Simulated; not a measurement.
# InGa2N3: further runs on a relaxed guess, part 2 of 3

Aim: for this structure of InGa2N3, compute bands, density of states and charges, tighten the relaxation, compute its phonons and get its elastic tensor.

DFT PBE, scalar-relativistic, plane waves, PAW. Earlier steps stand in the parts before.

## Step 3: Tight relaxation for the response runs, on the response runs' mesh and smearing

Contents of input.yaml:

```yaml
crystal:
  lattice:
    - [5.0104830844, -2.8901996393, 0.0]
    - [5.0104830844, 2.8901996393, 0.0]
    - [0.0, 0.0, 5.3980600035]
  atoms:
    - { symbol: In, position: [0.325374341, 0.674625659, 0.4897954397] }
    - { symbol: In, position: [0.674625659, 0.325374341, 0.9897954397] }
    - { symbol: Ga, position: [0.0070223933, 0.3338071153, 0.4925887691] }
    - { symbol: Ga, position: [0.6661928847, 0.9929776067, 0.4925887691] }
    - { symbol: Ga, position: [0.9929776067, 0.6661928847, 0.9925887691] }
    - { symbol: Ga, position: [0.3338071153, 0.0070223933, 0.9925887691] }
    - { symbol: "N", position: [0.0264035193, 0.333710033, 0.8590241523] }
    - { symbol: "N", position: [0.666289967, 0.9735964807, 0.8590241523] }
    - { symbol: "N", position: [0.9735964807, 0.666289967, 0.3590241523] }
    - { symbol: "N", position: [0.333710033, 0.0264035193, 0.3590241523] }
    - { symbol: "N", position: [0.3077705064, 0.6922294936, 0.8949796974] }
    - { symbol: "N", position: [0.6922294936, 0.3077705064, 0.3949796974] }
basis:
  ecutwfc: 420
kpoints:
  mp_grid: { grid: [6, 6, 6] }
hamiltonian:
  xc: pbe
scf:
  occupations: { method: fixed }
output:
  forces: true
  stress: true
  eigenvalues: true
relax:
  adjacent_minimum: "off"
  f_tol: 0.001
  max_steps: 60
  cell: { stress_tol: 0.01 }
```

On the command line:

```sh
$ dft run input.yaml --threads 1 --pin off --max-ram 2560MiB --backend cpu --events-out ev --progress --plain --runs-dir out
```

Standard output:

```text
Warning: RAYON_NUM_THREADS=1 ignored (pool sized by the plan → 1); use --threads N
[... 10 set-up lines as earlier in the session ...]
Crystal: 12 atoms, lattice volume = 156.342 Å³
Basis set: ecut = 420 eV, 3031 PW (Γ), exchange–correlation on 80×80×80 points (8 copies of the dense FFT grid, shifted against one another)
Bands: 66, of which v1, the nominal top of the filled ones, is band 54 counted from 1 (53 counted from 0)
[... 2 set-up lines as earlier in the session ...]
k-points: 52 of 216 (time reversal used)
[... 10 set-up lines as earlier in the session ...]
SCF iter   1: F=—  HF=-28634.762687 eV  |F-HF|=—  |Δ(HF+E_count)|=         —  Δρ=1.72e-3  dr2=3.84e-3  ethr=1.77e-3  ⟨swp⟩=5.0  Hψ=10475  notcnv=0  defer=515
preconditioner: auto → Resta (q_TF=auto, 2.565 Å⁻¹)  ε∞=4.8  [insulator: Δε(μ)=0.864 eV  Ē_g=15.749 eV  n_scr=46 (ndim 8)  ℏωp=30.9 eV  f_vac=0.010  ε∞_Penn≈4.8]
SCF iter   2: F=—  HF=-28634.762902 eV  |F-HF|=—  |Δ(HF+E_count)|=   2.14e-4  Δρ=7.22e-4  dr2=3.91e-4  ethr=3.55e-6  ⟨swp⟩=2.0  Hψ=6864  notcnv=0  defer=520
SCF iter   3: F=—  HF=-28634.763148 eV  |F-HF|=—  |Δ(HF+E_count)|=   2.46e-4  Δρ=3.10e-4  dr2=9.08e-5  ethr=3.62e-7  ⟨swp⟩=3.0  Hψ=6015  notcnv=0  defer=518
SCF iter   4: F=—  HF=-28634.763216 eV  |F-HF|=—  |Δ(HF+E_count)|=   6.80e-5  Δρ=9.70e-5  dr2=1.23e-5  ethr=8.41e-8  ⟨swp⟩=2.3  Hψ=5598  notcnv=0  defer=421
SCF iter   5: F=—  HF=-28634.763223 eV  |F-HF|=—  |Δ(HF+E_count)|=   7.08e-6  Δρ=3.40e-5  dr2=1.03e-6  ethr=1.14e-8  ⟨swp⟩=2.3  Hψ=5716  notcnv=0  defer=448
SCF iter   6: F=-28634.763224 eV  HF=-28634.763224 eV  |F-HF|=5.12e-8  |Δ(HF+E_count)|=   1.24e-6  Δρ=8.44e-6  dr2=9.51e-8  ethr=9.26e-11  ⟨swp⟩=10.6  Hψ=18457  notcnv=0
SCF 1 converged in 6 iterations: F = -28634.763224 eV  dr2 = 9.51e-8
relax step   1: F+E_penalty+E_count = -28634.76322388 eV  Δ(F+E_penalty+E_count) = +0.000e0 eV  max|allowed force component| = 3.465e-3 eV/Å  Δτ_max = 0.0000 Å  P = +0.005 GPa  Ω = 156.342 Å³  (6 SCF iters, dr2 threshold 1.00e-7 eV, accepted)
Crystal: 12 atoms, lattice volume = 156.341 Å³
Initial density: handed on by an earlier stage of this run
Initial wavefunctions: those handed on with the density
iter 1 solved again at ethr=1.20e-9 eV; its pass at ethr=3.10e-3 eV (dr2=1.30e-6 eV) is discarded
SCF iter   1: F=—  HF=-28634.763246 eV  |F-HF|=—  |Δ(HF+E_count)|=         —  Δρ=3.19e-5  dr2=1.35e-6  ethr=1.20e-9  ⟨swp⟩=2.0  Hψ=12374  notcnv=0  defer=9
preconditioner: auto → Resta (q_TF=auto, 2.565 Å⁻¹)  ε∞=4.8  [insulator: Δε(μ)=0.875 eV  Ē_g=15.746 eV  n_scr=46 (ndim 8)  ℏωp=30.9 eV  f_vac=0.010  ε∞_Penn≈4.8]
SCF iter   2: F=—  HF=-28634.763231 eV  |F-HF|=—  |Δ(HF+E_count)|=   1.46e-5  Δρ=1.49e-5  dr2=2.81e-7  ethr=1.20e-9  ⟨swp⟩=2.4  Hψ=5590  notcnv=0  defer=9
SCF iter   3: F=—  HF=-28634.763231 eV  |F-HF|=—  |Δ(HF+E_count)|=   3.49e-8  Δρ=6.73e-6  dr2=7.50e-8  ethr=2.60e-10  ⟨swp⟩=2.1  Hψ=4279  notcnv=0  defer=9
SCF iter   4: F=—  HF=-28634.763231 eV  |F-HF|=—  |Δ(HF+E_count)|=   5.04e-9  Δρ=1.58e-6  dr2=4.10e-9  ethr=6.94e-11  ⟨swp⟩=2.2  Hψ=4342  notcnv=0  defer=9
SCF iter   5: F=-28634.763231 eV  HF=-28634.763231 eV  |F-HF|=9.82e-11  |Δ(HF+E_count)|=   1.38e-9  Δρ=4.08e-7  dr2=2.23e-10  ethr=1.00e-12  ⟨swp⟩=7.9  Hψ=16317  notcnv=0
SCF 2 converged in 5 iterations: F = -28634.763231 eV  dr2 = 2.23e-10
relax step   2: F+E_penalty+E_count = -28634.76323144 eV  Δ(F+E_penalty+E_count) = -7.554e-6 eV  max|allowed force component| = 1.609e-3 eV/Å  Δτ_max = 0.0002 Å  P = +0.007 GPa  Ω = 156.341 Å³  energy of the carried Pulay correction = +2.602e-6 eV  (5 SCF iters, dr2 threshold 9.25e-10 eV, accepted)
Crystal: 12 atoms, lattice volume = 156.348 Å³
iter 1 solved again at ethr=3.78e-10 eV; its pass at ethr=3.10e-3 eV (dr2=4.08e-7 eV) is discarded
SCF iter   1: F=—  HF=-28634.763226 eV  |F-HF|=—  |Δ(HF+E_count)|=         —  Δρ=1.74e-5  dr2=4.35e-7  ethr=3.78e-10  ⟨swp⟩=3.0  Hψ=12263  notcnv=0
preconditioner: auto → Resta (q_TF=auto, 2.565 Å⁻¹)  ε∞=4.8  [insulator: Δε(μ)=0.874 eV  Ē_g=15.746 eV  n_scr=46 (ndim 8)  ℏωp=30.9 eV  f_vac=0.010  ε∞_Penn≈4.8]
SCF iter   2: F=—  HF=-28634.763211 eV  |F-HF|=—  |Δ(HF+E_count)|=   1.46e-5  Δρ=7.49e-6  dr2=7.09e-8  ethr=3.78e-10  ⟨swp⟩=2.0  Hψ=5807  notcnv=0
SCF iter   3: F=—  HF=-28634.763211 eV  |F-HF|=—  |Δ(HF+E_count)|=   1.14e-8  Δρ=3.36e-6  dr2=1.70e-8  ethr=6.57e-11  ⟨swp⟩=2.0  Hψ=3997  notcnv=0
SCF iter   4: F=—  HF=-28634.763211 eV  |F-HF|=—  |Δ(HF+E_count)|=   1.85e-9  Δρ=9.30e-7  dr2=1.62e-9  ethr=1.57e-11  ⟨swp⟩=2.0  Hψ=4058  notcnv=0
SCF iter   5: F=-28634.763211 eV  HF=-28634.763211 eV  |F-HF|=2.91e-11  |Δ(HF+E_count)|=  1.13e-10  Δρ=3.70e-7  dr2=1.52e-10  ethr=1.00e-12  ⟨swp⟩=6.0  Hψ=16756  notcnv=0
SCF 3 converged in 5 iterations: F = -28634.763211 eV  dr2 = 1.52e-10
relax step   3: F+E_penalty+E_count = -28634.76321131 eV  Δ(F+E_penalty+E_count) = +2.013e-5 eV  max|allowed force component| = 2.309e-4 eV/Å  Δτ_max = 0.0002 Å  P = -0.000 GPa  Ω = 156.348 Å³  energy of the carried Pulay correction = -1.832e-5 eV  (5 SCF iters, dr2 threshold 1.62e-10 eV, accepted)
Initial wavefunctions: pseudopotential atomic-orbital guess (no wavefunctions were taken with the density)
iter 1 solved again at ethr=3.96e-8 eV; its pass at ethr=3.10e-3 eV (dr2=4.28e-5 eV) is discarded
SCF iter   1: F=—  HF=-28634.763243 eV  |F-HF|=—  |Δ(HF+E_count)|=         —  Δρ=1.21e-6  dr2=7.60e-10  ethr=3.96e-8  ⟨swp⟩=3.2  Hψ=19747  notcnv=0  defer=520
eigensolver tolerance schedule: the retry pair's looser diagonalisation over-reported the residual by 56308.74 of it (diagonalisation noise at 2.57 of the residual, at the tolerance the schedule requests for it); recorded, not acted on — ethr = c·dr2/N_el stays at c = 1.0e-1
preconditioner: auto → Resta (q_TF=auto, 2.565 Å⁻¹)  ε∞=4.8  [insulator: Δε(μ)=0.874 eV  Ē_g=15.750 eV  n_scr=46 (ndim 8)  ℏωp=30.9 eV  f_vac=0.010  ε∞_Penn≈4.8]
SCF iter   2: F=—  HF=-28634.763230 eV  |F-HF|=—  |Δ(HF+E_count)|=   1.30e-5  Δρ=7.02e-7  dr2=3.82e-10  ethr=1.00e-12  ⟨swp⟩=4.0  Hψ=9364  notcnv=0  defer=504
SCF iter   3: F=—  HF=-28634.763230 eV  |F-HF|=—  |Δ(HF+E_count)|=  5.82e-11  Δρ=4.23e-7  dr2=8.65e-11  ethr=1.00e-12  ⟨swp⟩=1.3  Hψ=3168  notcnv=0  defer=504
SCF iter   4: F=—  HF=-28634.763230 eV  |F-HF|=—  |Δ(HF+E_count)|=  9.82e-11  Δρ=1.66e-7  dr2=2.31e-11  ethr=1.00e-12  ⟨swp⟩=1.0  Hψ=3125  notcnv=0  defer=504
SCF iter   5: F=-28634.763230 eV  HF=-28634.763230 eV  |F-HF|=7.28e-12  |Δ(HF+E_count)|=  4.00e-11  Δρ=3.85e-8  dr2=1.74e-12  ethr=1.00e-12  ⟨swp⟩=11.6  Hψ=19660  notcnv=0
SCF 4 converged in 5 iterations: F = -28634.763230 eV  dr2 = 1.74e-12
relax step   4: F+E_penalty+E_count = -28634.76322986 eV  Δ(F+E_penalty+E_count) = -1.855e-5 eV  max|allowed force component| = 2.272e-4 eV/Å  Δτ_max = 0.0000 Å  P = +0.000 GPa  Ω = 156.348 Å³  stress off target by 2.43e-3 GPa  SCF on the basis re-selected at this cell (its energy is not comparable with the rows above)  (5 SCF iters)
basis re-selected at this cell: Δ(F+E_penalty+E_count) = -1.855e-5 eV, ΔP = +0.000 GPa vs the last step (what re-selecting the basis moved, of the pressure what is left beyond the Pulay correction that the steps carried, after the strain that the cell walked since its last selection, with what the two solves' SCF thresholds leave and, on support functions, any second-order correction that the steps lacked; it is no measure of the basis error at this ecutwfc). This SCF's stress stands 2.43e-3 GPa from its target on what of the cell is left free (relax.cell.stress_tol is 1.00e-2 GPa) and its largest allowed force component is 2.27e-4 eV/Å (relax.f_tol is 1.00e-3 eV/Å): within both
SCF converged after 5 iterations
Free energy (F): -28634.763230 eV
Harris-Foulkes:  -28634.763230 eV  (|F-HF|=7.28e-12)
Internal energy: -28634.763230 eV  (E = F + TS)
E sigma→0 (E₀):  -28634.763230 eV
Fermi energy:    9.294040 eV
--- Per-component energies (eV) ---
  E_band       = -53.818110
  E_kinetic    = 1728.832730
  E_local      = -10551.033953  (includes V_loc(G=0)·N_el)
  E_nonlocal   = 2727.412827
  E_hartree    = 4664.280312
  E_xc         = -1061.532909
  E_vxc        = -882.538224  (∫ρ·V_xc dr)
  E_paw        = -17052.262040  (= ΣΔE_a)
  E_vpaw       = -2405.052510  (= ΣTr[D̂ρ^β])
  E_aug_tail   = 0.000413  (compensation charges beyond the density's cutoff)
  E_ewald      = -9090.460608
  E_smearing   = -0.000000  (= −TS)
  E_closure    = -0.000000  (closes the sum)
  Σ components = -28634.763230   (vs F -28634.763230, Δ=0.00e0)
--- Forces (eV/Å), atoms counted from 1 ---
  atom   1  In     0.00000000     0.00022111    -0.00003273
  atom   2  In    -0.00000000    -0.00022111    -0.00003273
  atom   3  Ga     0.00004726    -0.00002268    -0.00016184
  atom   4  Ga    -0.00004726    -0.00002268    -0.00016184
  atom   5  Ga    -0.00004726     0.00002268    -0.00016184
  atom   6  Ga     0.00004726     0.00002268    -0.00016184
  atom   7  N      0.00001153     0.00003120     0.00012086
  atom   8  N     -0.00001153     0.00003120     0.00012086
  atom   9  N     -0.00001153    -0.00003120     0.00012086
  atom  10  N      0.00001153    -0.00003120     0.00012086
  atom  11  N      0.00000000     0.00022720     0.00011488
  atom  12  N     -0.00000000    -0.00022720     0.00011488
  max |Σ_I F_I| component: 3.83e-7 eV/Å
--- Stress (GPa, compression-positive) ---
       -0.000184       0.000000       0.000000
        0.000000       0.002433       0.000000
        0.000000       0.000000      -0.002127
  P = ⅓ Tr σ = 0.0000 GPa (0.000 kbar)
--- Band table (eV; the first three rows and the last of 52) ---
  k-point 0: bands = ["-5.9782", "-5.5702", "-5.4571", "-5.4518", "-5.4193", "-5.4060", "-4.1147", "-4.1145", "-4.1072", "-4.1045", "-4.0999", "-4.0482", "-4.0474", "-3.9336", "-3.9328", "-3.9049", "-3.9012", "-3.8980", "-3.8951", "-3.8865", "-3.8838", "-3.8706", "-3.8706", "-3.8686", "-3.8383", "-3.8235", "-3.8178", "-3.8116", "-3.7625", "-3.7565", "-3.6972", "-2.3556", "-2.0346", "-2.0301", "-1.8669", "-1.8668", "2.8755", "3.7164", "3.7431", "4.5497", "4.5962", "5.0072", "5.0208", "6.4316", "6.4791", "6.8436", "6.8473", "6.8583", "6.8945", "8.3904", "8.4086", "9.2560", "9.2930", "9.2940", "10.1685", "12.7110", "14.4858", "14.5169", "15.4927", "15.5749", "16.6611", "16.8006", "16.8286", "16.8449", "17.4382", "18.2180"]
  k-point 1: bands = ["-5.9243", "-5.5664", "-5.4504", "-5.4459", "-5.4008", "-5.3979", "-4.1051", "-4.1036", "-4.0906", "-4.0901", "-4.0805", "-4.0537", "-4.0537", "-3.9540", "-3.9527", "-3.9307", "-3.9263", "-3.8961", "-3.8946", "-3.8826", "-3.8799", "-3.8708", "-3.8581", "-3.8478", "-3.8328", "-3.8209", "-3.8189", "-3.8018", "-3.7760", "-3.7595", "-3.7091", "-2.6037", "-2.0287", "-2.0248", "-1.8774", "-1.8766", "3.2901", "3.5431", "3.5533", "4.6050", "4.6985", "4.7394", "4.8198", "6.6455", "6.6873", "6.7678", "6.8093", "7.2540", "7.2797", "8.3727", "8.4559", "8.4642", "9.2266", "9.2313", "10.9442", "12.7594", "14.7557", "14.7590", "15.5008", "15.5200", "16.2372", "16.2881", "16.7126", "16.7373", "17.2589", "17.9732"]
  k-point 2: bands = ["-5.7934", "-5.5828", "-5.4365", "-5.4340", "-5.3720", "-5.3638", "-4.0986", "-4.0978", "-4.0718", "-4.0691", "-4.0446", "-4.0397", "-3.9827", "-3.9825", "-3.9763", "-3.9705", "-3.9351", "-3.9167", "-3.9114", "-3.8692", "-3.8656", "-3.8497", "-3.8473", "-3.8466", "-3.8444", "-3.8280", "-3.8060", "-3.7918", "-3.7792", "-3.7690", "-3.7318", "-3.1297", "-2.0163", "-2.0140", "-1.8983", "-1.8970", "3.2500", "3.2501", "4.1776", "4.3334", "4.5160", "5.0340", "5.0711", "6.1488", "6.1837", "7.0312", "7.3815", "7.4215", "7.9917", "7.9983", "8.6173", "8.6266", "9.0487", "9.0583", "11.8781", "12.8149", "15.1596", "15.3274", "15.3650", "15.4722", "15.4803", "15.5087", "16.3948", "16.5248", "16.9671", "17.1415"]
  k-point 51: bands = ["-5.5558", "-5.5558", "-5.4785", "-5.4785", "-5.3241", "-5.3241", "-4.0596", "-4.0596", "-4.0362", "-4.0362", "-4.0191", "-4.0191", "-4.0127", "-4.0127", "-3.9731", "-3.9731", "-3.9391", "-3.9391", "-3.8926", "-3.8926", "-3.8878", "-3.8878", "-3.8331", "-3.8331", "-3.8320", "-3.8320", "-3.7576", "-3.7576", "-3.7382", "-3.7382", "-3.0115", "-3.0115", "-2.8341", "-2.8341", "-2.2540", "-2.2540", "3.2464", "3.2464", "4.6912", "4.6912", "4.8269", "4.8269", "7.2054", "7.2054", "7.3316", "7.3316", "7.3665", "7.3665", "7.6116", "7.6116", "7.9348", "7.9348", "8.0736", "8.0736", "13.2837", "13.2837", "13.9583", "13.9583", "14.3780", "14.3780", "15.8779", "15.8779", "16.2489", "16.2489", "17.0529", "17.0529"]
--- Relaxed structure (3 steps of the walk, 3 accepted, 1 SCFs on fresh bases) ---
  F+E_penalty+E_count = -28634.76322986 eV   max|allowed force component| = 2.272e-4 eV/Å   (the final SCF, on the basis selected at the relaxed cell)
  cell:  # Å, volume = 156.3484 Å³
    - [5.0102379141756135, -2.8901780946823505, 0.0]
    - [5.0102379141756135, 2.8901780946823505, 0.0]
    - [0.0, 0.0, 5.3985911919904295]
  atoms:
    - { symbol: In, position: [0.32539061754221854, 0.6746093824577815, 0.4898489794497502] }
    - { symbol: In, position: [0.6746093824577815, 0.32539061754221854, 0.9898489794497504] }
    - { symbol: Ga, position: [0.007018178232541333, 0.3338034998101006, 0.4925891065648285] }
    - { symbol: Ga, position: [0.6661965001898995, 0.9929818217674586, 0.4925891065648285] }
    - { symbol: Ga, position: [0.9929818217674586, 0.6661965001898995, 0.9925891065648287] }
    - { symbol: Ga, position: [0.3338034998101006, 0.007018178232541333, 0.9925891065648287] }
    - { symbol: N, position: [0.02635144342851173, 0.3337060807684161, 0.8590261693985501] }
    - { symbol: N, position: [0.666293919231584, 0.9736485565714885, 0.8590261693985501] }
    - { symbol: N, position: [0.9736485565714885, 0.666293919231584, 0.35902616939855003] }
    - { symbol: N, position: [0.3337060807684161, 0.02635144342851173, 0.35902616939855003] }
    - { symbol: N, position: [0.30781423897980914, 0.6921857610201907, 0.8949214485234932] }
    - { symbol: N, position: [0.6921857610201907, 0.30781423897980914, 0.3949214485234931] }
```

Run time: 2.3 min. Hardware: 1 thread of Intel Xeon Platinum 8488C (Sapphire Rapids), shared host; peak memory 0.73 GiB.

The steps of the relaxation:

```
step  E - E(step 1) (eV/cell)  largest force component (eV/Å)  pressure (GPa)  volume (Å³)
   1                   0.0000                          0.0035            0.00       156.34
   2                   0.0000                          0.0016            0.01       156.34
   3                   0.0000                          0.0002            0.00       156.35
   4                   0.0000                          0.0002            0.00       156.35
```

Step 1 is the start. Step 4 repeats the geometry before it on a plane-wave basis chosen anew for that cell, so its energy need not be comparable with the rows above.

Lengths and angles in the start's conventional setting:

|  | before | after | change |
| --- | --- | --- | --- |
| a (Å) | 10.021 | 10.020 | 0.0 % |
| b (Å) | 5.780 | 5.780 | 0.0 % |
| c (Å) | 5.398 | 5.399 | 0.0 % |
| volume (Å³/atom) | 13.03 | 13.03 | 0.0 % |
| shortest distance (Å) | 1.971 | 1.971 | 0.0 % |
| space group (0.01 Å) | Cmc2_1 | Cmc2_1 | same |

The run keeps the 4 symmetry operations of the start, so it could not have lowered the symmetry.

## Step 4: Linear response at Γ

Contents of input.yaml:

```yaml
crystal:
  lattice:
    - [5.0102379142, -2.8901780947, 0.0]
    - [5.0102379142, 2.8901780947, 0.0]
    - [0.0, 0.0, 5.398591192]
  atoms:
    - { symbol: In, position: [0.3253906175, 0.6746093825, 0.4898489794] }
    - { symbol: In, position: [0.6746093825, 0.3253906175, 0.9898489794] }
    - { symbol: Ga, position: [0.0070181782, 0.3338034998, 0.4925891066] }
    - { symbol: Ga, position: [0.6661965002, 0.9929818218, 0.4925891066] }
    - { symbol: Ga, position: [0.9929818218, 0.6661965002, 0.9925891066] }
    - { symbol: Ga, position: [0.3338034998, 0.0070181782, 0.9925891066] }
    - { symbol: "N", position: [0.0263514434, 0.3337060808, 0.8590261694] }
    - { symbol: "N", position: [0.6662939192, 0.9736485566, 0.8590261694] }
    - { symbol: "N", position: [0.9736485566, 0.6662939192, 0.3590261694] }
    - { symbol: "N", position: [0.3337060808, 0.0263514434, 0.3590261694] }
    - { symbol: "N", position: [0.307814239, 0.692185761, 0.8949214485] }
    - { symbol: "N", position: [0.692185761, 0.307814239, 0.3949214485] }
basis:
  ecutwfc: 420
kpoints:
  mp_grid: { grid: [6, 6, 6] }
hamiltonian:
  xc: pbe
scf:
  occupations: { method: fixed }
output:
  eigenvalues: true
phonons:
  method: dfpt
  dielectric: true
  rigid_motions: translations
```

On the command line:

```sh
$ dft run input.yaml --threads 1 --pin off --max-ram 2560MiB --backend cpu --events-out ev --progress --plain --runs-dir out
```

Standard output:

```text
Warning: RAYON_NUM_THREADS=1 ignored (pool sized by the plan → 1); use --threads N
[... 10 set-up lines as earlier in the session ...]
Crystal: 12 atoms, lattice volume = 156.348 Å³
Basis set: ecut = 420 eV, 3031 PW (Γ), exchange–correlation on 80×80×80 points (8 copies of the dense FFT grid, shifted against one another)
Bands: 66, of which v1, the nominal top of the filled ones, is band 54 counted from 1 (53 counted from 0)
[... 1 set-up line as earlier in the session ...]
k-points: 112 of 216 (irreducible under 1 space group operation, time reversal used)
[... 10 set-up lines as earlier in the session ...]
SCF iter   1: F=—  HF=-28634.762676 eV  |F-HF|=—  |Δ(HF+E_count)|=         —  Δρ=1.72e-3  dr2=3.85e-3  ethr=1.77e-3  ⟨swp⟩=5.0  Hψ=22592  notcnv=0  defer=1103
preconditioner: auto → Resta (q_TF=auto, 2.565 Å⁻¹)  ε∞=4.8  [insulator: Δε(μ)=0.864 eV  Ē_g=15.749 eV  n_scr=46 (ndim 8)  ℏωp=30.9 eV  f_vac=0.010  ε∞_Penn≈4.8]
SCF iter   2: F=—  HF=-28634.762895 eV  |F-HF|=—  |Δ(HF+E_count)|=   2.19e-4  Δρ=7.21e-4  dr2=3.90e-4  ethr=3.56e-6  ⟨swp⟩=2.0  Hψ=14784  notcnv=0  defer=1120
SCF iter   3: F=—  HF=-28634.763137 eV  |F-HF|=—  |Δ(HF+E_count)|=   2.43e-4  Δρ=3.10e-4  dr2=9.09e-5  ethr=3.61e-7  ⟨swp⟩=3.0  Hψ=12924  notcnv=0  defer=1116
SCF iter   4: F=—  HF=-28634.763218 eV  |F-HF|=—  |Δ(HF+E_count)|=   8.12e-5  Δρ=9.66e-5  dr2=1.22e-5  ethr=8.41e-8  ⟨swp⟩=2.3  Hψ=12047  notcnv=0  defer=910
SCF iter   5: F=—  HF=-28634.763226 eV  |F-HF|=—  |Δ(HF+E_count)|=   7.83e-6  Δρ=3.40e-5  dr2=1.03e-6  ethr=1.13e-8  ⟨swp⟩=2.2  Hψ=12287  notcnv=0  defer=731
SCF iter   6: F=—  HF=-28634.763230 eV  |F-HF|=—  |Δ(HF+E_count)|=   3.67e-6  Δρ=8.22e-6  dr2=9.00e-8  ethr=9.58e-10  ⟨swp⟩=2.0  Hψ=12050  notcnv=0  defer=675
SCF iter   7: F=—  HF=-28634.763230 eV  |F-HF|=—  |Δ(HF+E_count)|=   1.75e-8  Δρ=4.10e-6  dr2=2.30e-8  ethr=8.33e-11  ⟨swp⟩=2.0  Hψ=12781  notcnv=0  defer=675
SCF iter   8: F=—  HF=-28634.763230 eV  |F-HF|=—  |Δ(HF+E_count)|=  4.77e-10  Δρ=1.11e-6  dr2=1.92e-9  ethr=2.13e-11  ⟨swp⟩=2.0  Hψ=12355  notcnv=0  defer=675
SCF iter   9: F=—  HF=-28634.763230 eV  |F-HF|=—  |Δ(HF+E_count)|=   1.95e-9  Δρ=2.36e-7  dr2=1.20e-10  ethr=1.78e-12  ⟨swp⟩=2.0  Hψ=11561  notcnv=0  defer=675
SCF iter  10: F=-28634.763230 eV  HF=-28634.763230 eV  |F-HF|=0.00e0  |Δ(HF+E_count)|=  1.20e-10  Δρ=6.79e-8  dr2=8.36e-12  ethr=1.00e-12  ⟨swp⟩=13.7  Hψ=44244  notcnv=0
SCF 1 converged in 10 iterations: F = -28634.763230 eV  dr2 = 8.36e-12
NSCF: frozen V_eff on 2 k-points
DFPT response loops at Γ: preconditioner auto → Resta (q_TF=auto, 2.565 Å⁻¹)  ε∞=8.3 (no band partly filled); β = 1.00, the filter's whole step (`scf.mixing.beta` (0.50) is not read by the response loops at its default; to damp them type it under 1.00, their step now; it binds the ground state too); Broyden in place of MSR1
the run's response loops start from zero, take more passes and end by a threshold: the memory limit or budget leaves too little room for the subspace of the ground state's own states beside the solves, or none could be made (phonons.method)
WARN: field response: the 6×6×6 k-mesh looks too coarse for the field response at k = (0.0000, 0.0000, 0.0000), direct gap 0.874 eV: take ε∞, Z* and everything formed from them as unconverged in the mesh. The response there varies over an interband length of 3.65 Å as this mesh's differences read it, which a coarse mesh reads short; the mesh's real-space period, 32.4 Å, is under 14 times that, 51.1 Å: for the points inside a basis there was no room: the run's memory limit does not hold the making of the basis; else type a denser kpoints.mp_grid, and compare
```

Run time: 28 min. Hardware: 1 thread of Intel Xeon Platinum 8488C (Sapphire Rapids), shared host.

Time ran out before the run ended; nothing from it is used below.

(Part 2 of 3 ends here.)
